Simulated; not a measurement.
# CoSn (P6/mmm): band structure in Python

Does CoSn (P6/mmm) have a gap, and where are its band edges? Aim: a band structure, for CoSn (P6/mmm), run from a script.

All numbers are computed with an electronic-structure code through its Python package. Level of theory: DFT PBE, plane waves, PAW.

## Step 1: The structure

The structure is hexagonal, space group P6/mmm (No. 191). The conventional cell has a = 5.246 Å, b = 5.246 Å, c = 4.188 Å, α = 90.00°, β = 90.00°, γ = 120.00°. Co (site symmetry mmm) has 6 Sn at 2.58 to 2.62 Å and 4 Co at 2.62 Å as nearest neighbours. Sn (site symmetry -6m2) is surrounded by 6 Co at 2.58 Å. Sn (site symmetry 6/mmm) has 6 Co at 2.62 Å as nearest neighbours.

No structure file is read: the coordinates are typed or built in the script.

## Step 2: Script

Input file bands_cosn.py:

```python
from dataclasses import dataclass

import dft as az
import numpy as np


@dataclass
class Options:
    mesh: tuple[int, ...] = (7, 7, 7)
    smearing: str = 'fermi_dirac'
    extra_bands: int = 8


cfg = Options()

vectors = np.array([
    [5.24604, 0.0, 0.0],
    [-2.62302, 4.543204, 0.0],
    [0.0, 0.0, 4.18759],
])
structure = (
    az.Lattice.of(vectors)
    .atom('Co', (0.0, 0.5, 0.0))
    .atom('Co', (0.5, 0.5, 0.0))
    .atom('Co', (0.5, 0.0, 0.0))
    .atom('Sn', (2 / 3, 1 / 3, 0.5))
    .atom('Sn', (1 / 3, 2 / 3, 0.5))
    .atom('Sn', (0.0, 0.0, 0.0))
    .moments(Co=3.2)
)

path = [
    ('G', (0.0, 0.0, 0.0)),
    ('M', (0.5, 0.0, 0.0)),
    ('K', (0.33333, 0.33333, 0.0)),
    ('G', (0.0, 0.0, 0.0)),
    ('A', (0.0, 0.0, 0.5)),
    ('L', (0.5, 0.0, 0.5)),
]
calc = (
    structure.calculation()
    .functional(az.Functional.PBE)
    .kpoints(mesh=cfg.mesh)
    .occupations(cfg.smearing, width=150 * az.meV)
    .spin(az.SpinTreatment.COLLINEAR)
    .band_structure([point for _, point in path], intervals=8)
    .scf(extra_bands=cfg.extra_bands)
)
session = calc.session()
planned = session.plan(threads=1)
out = planned.execute()
data = out.report

print('%-22s %14.5f eV' % ('F = E - TS', data['free_energy_ev']))
print('%-22s %14.5f eV' % ('E', data['internal_energy_ev']))
print('%-22s %14.5f eV' % ('Harris-Foulkes', data['harris_foulkes_ev']))
print('%-22s %14.5f eV' % ('Fermi level', data['fermi_energy_ev']))

bands = out.band_structure()
fermi = bands.fermi_energy_ev
print(f'zero of the bands: {fermi:.3f} eV, the Fermi level found on the SCF mesh')
for spin, channel in enumerate(bands.channels):
    print('channel', spin, '- computed levels within 4 eV of the Fermi level')
    for i, (label, _) in enumerate(path):
        levels = channel.eigenvalues_ev[i * 8] - fermi
        print(f'  {label:3s}', ' '.join(f'{e:7.3f}' for e in levels if abs(e) < 4))
```

## Step 3: The calls as engine input

The engine receives this input:

```yaml
crystal:
  lattice:
    - [5.24604, 0.0, 0.0]
    - [-2.62302, 4.543204, 0.0]
    - [0.0, 0.0, 4.18759]
  atoms:
    - { symbol: Co, position: [0.0, 0.5, 0.0] }
    - { symbol: Co, position: [0.5, 0.5, 0.0] }
    - { symbol: Co, position: [0.5, 0.0, 0.0] }
    - { symbol: Sn, position: [0.6666666666666666, 0.3333333333333333, 0.5] }
    - { symbol: Sn, position: [0.3333333333333333, 0.6666666666666666, 0.5] }
    - { symbol: Sn, position: [0.0, 0.0, 0.0] }
kpoints:
  mp_grid:
    grid: [7, 7, 7]
  band_path:
    path:
      - [0.0, 0.0, 0.0]
      - [0.5, 0.0, 0.0]
      - [0.33333, 0.33333, 0.0]
      - [0.0, 0.0, 0.0]
      - [0.0, 0.0, 0.5]
      - [0.5, 0.0, 0.5]
    npoints: 8
hamiltonian:
  xc: pbe
magnetization:
  spin_polarized: true
  per_species:
    Co: 3.2
scf:
  n_extra_bands: 8
  occupations:
    method: fermi_dirac
    width: 0.15
```

## Step 4: Launch

The run is started by

```bash
$ python bands_cosn.py
```

Log:

```text
DeckWarning: basis.ecutwfc = 420 eV, auto-derived from the records' recommended cutoffs: set by Co (normal level)
DeckWarning: the band count 55 (scf.n_extra_bands) hosts the net moment |M| = 9.6000 μB (N_el = 93) but caps the reachable moment at 2·n_bands − N_el = 17.0000 μB, below the 62 bands that the automatic rule leaves for it — a moment growing past the seed, or the majority channel's smearing tail, pins there with fewer empty majority states than that count leaves; raise or omit scf.n_extra_bands unless the cap is intended
DeckWarning: where an SCF of this run starts from atoms to list the orders of its open shells, Co (sites 0, 1, 2, from 0) starts with 3.00 μB on its 3d shell, in the place of the 3.20 μB that the deck gives it: its open shells can hold no more by Hund's first rule. To start from spheres of the given moment, type scf.initial_density.shell_occupations: []
RunWarning: the starting moments were not kept: the SCF closed with an absolute magnetisation of 7.5e-6 μB, where they sum to 9.6 μB in size (3 sites). That is at most 0.1 of that sum. Measured as dr2_m measures the in/out step, that magnetisation stands 3.6e-11 eV from none, at or under the dr2_threshold of 1.0e-7 eV: it is no larger than a step whose dr2_m would equal this threshold. The system may hold no moment; this SCF shows only that its start led to no more than that. To try another start: raise the starting moments (crystal.atoms[].spin, magnetization.per_species, magnetization.initial_magnetization, or on a non-collinear deck that types none of these the spinor_matrix: blocks that [...]
F = E - TS               -33451.71643 eV
E                        -33451.36530 eV
Harris-Foulkes           -33451.71643 eV
Fermi level                  15.24058 eV
zero of the bands: 15.241 eV, the Fermi level found on the SCF mesh
channel 0 - computed levels within 4 eV of the Fermi level
  G    -3.554  -3.167  -2.763  -2.763  -2.663  -2.160  -2.160  -1.731  -1.731  -0.600  -0.600  -0.577  -0.524  -0.524   0.384   0.539   1.305   1.305   2.885   3.613
  M    -3.366  -3.245  -2.794  -2.489  -2.250  -2.244  -2.162  -1.987  -1.656  -1.290  -1.077  -0.800  -0.582  -0.538   0.612   0.927   1.647   1.739   2.497   3.294   3.831   3.835
  K    -3.452  -3.296  -3.296  -3.026  -3.026  -2.304  -2.304  -2.191  -2.139  -1.202  -1.202  -1.119  -1.119  -0.720  -0.338   1.027   1.270   1.270   1.778   1.778   2.363   3.207   3.207
  G    -3.554  -3.167  -2.763  -2.763  -2.663  -2.160  -2.160  -1.731  -1.731  -0.600  -0.600  -0.577  -0.524  -0.524   0.384   0.539   1.305   1.305   2.885   3.613
  A    -2.606  -2.606  -2.478  -2.478  -2.214  -2.214  -2.079  -1.968  -1.483  -1.483  -1.051  -1.051  -0.632  -0.613  -0.613  -0.559  -0.559  -0.214   0.384   1.249   1.559   3.010   3.010
  L    -3.836  -3.550  -3.195  -2.877  -1.979  -1.602  -1.530  -1.472  -1.393  -1.336  -1.064  -0.813  -0.619  -0.562  -0.550  -0.279   0.355   1.149   3.983
channel 1 - computed levels within 4 eV of the Fermi level
  G    -3.554  -3.167  -2.763  -2.763  -2.663  -2.160  -2.160  -1.731  -1.731  -0.600  -0.600  -0.577  -0.524  -0.524   0.384   0.539   1.305   1.305   2.885   3.613
  M    -3.366  -3.245  -2.794  -2.489  -2.250  -2.244  -2.162  -1.987  -1.656  -1.290  -1.077  -0.800  -0.582  -0.538   0.612   0.927   1.647   1.739   2.497   3.294   3.831   3.835
  K    -3.452  -3.296  -3.296  -3.026  -3.026  -2.304  -2.304  -2.191  -2.139  -1.202  -1.202  -1.119  -1.119  -0.720  -0.338   1.027   1.270   1.270   1.778   1.778   2.363   3.207   3.207
  G    -3.554  -3.167  -2.763  -2.763  -2.663  -2.160  -2.160  -1.731  -1.731  -0.600  -0.600  -0.577  -0.524  -0.524   0.384   0.539   1.305   1.305   2.885   3.613
  A    -2.606  -2.606  -2.478  -2.478  -2.214  -2.214  -2.079  -1.968  -1.483  -1.483  -1.051  -1.051  -0.632  -0.613  -0.613  -0.559  -0.559  -0.214   0.384   1.249   1.559   3.010   3.010
  L    -3.836  -3.550  -3.195  -2.877  -1.979  -1.602  -1.530  -1.472  -1.393  -1.336  -1.064  -0.813  -0.619  -0.562  -0.550  -0.279   0.355   1.149   3.983
```

(Warnings from the package without file and line, shortened.)

Wall time 41 s (1 thread of Arm Neoverse V2, shared host); peak memory 0.63 GiB.

## Step 5: What the engine kept of the run

The report of the run holds:

| item | value |
| --- | --- |
| SCF cycles in all | 17 |
| k-points solved | 32 |
| plane waves | 1939 |
| bands | 55 |
| valence electrons | 93 |
| free energy (eV) | -33451.71643 |
| Fermi level (eV) | 15.241 |

## Step 6: Bands along the path

The run's results hold a band table, bands.tsv.

bands.tsv at the labelled points (eV, zero at the Fermi level; the bands nearest the Fermi level):

| point | band 100 | band 45 | band 101 | band 46 | band 102 | band 47 | band 103 | band 48 |
| --- | --- | --- | --- | --- | --- | --- | --- | --- |
| Γ | -0.52 | -0.52 | -0.52 | -0.52 | 0.38 | 0.38 | 0.54 | 0.54 |
| M | -0.54 | -0.54 | 0.61 | 0.61 | 0.93 | 0.93 | 1.65 | 1.65 |
| K | -0.34 | -0.34 | 1.03 | 1.03 | 1.27 | 1.27 | 1.27 | 1.27 |
| Γ | -0.52 | -0.52 | -0.52 | -0.52 | 0.38 | 0.38 | 0.54 | 0.54 |
| A | -0.61 | -0.61 | -0.61 | -0.61 | -0.56 | -0.56 | -0.56 | -0.56 |
| L | -0.62 | -0.62 | -0.56 | -0.56 | -0.55 | -0.55 | -0.28 | -0.28 |

## Step 7: What came out

```
              quantity                                value
           free energy  -33451.7164 eV (-5575.2861 eV/atom)
moment, net / absolute              0.00 / 0.00 μB per cell
     bands on the path                cross the Fermi level
```

The path shows bands through the Fermi level: a metal at this level of theory. The starting moments died away: the state reached is non-magnetic. Caveats:
- The SCF didn't keep the moments it started from (some shrank, vanished or turned); what is printed is the state reached.
- The computed bands are complete only to about 4.2 eV above the Fermi level.
- An absolute Fermi energy rests on an arbitrary zero of the periodic potential and has no direct meaning.
- The smearing is wide enough that free energy and stress hold a thermal part of the electrons.
- This cell is a computed structure, which may not be the phase found in nature.
- Levels are Kohn-Sham eigenvalues on this mesh, without spin-orbit coupling. The starting moments were not kept in at least one run, so it stands on a weaker or other magnetic state than the one typed.
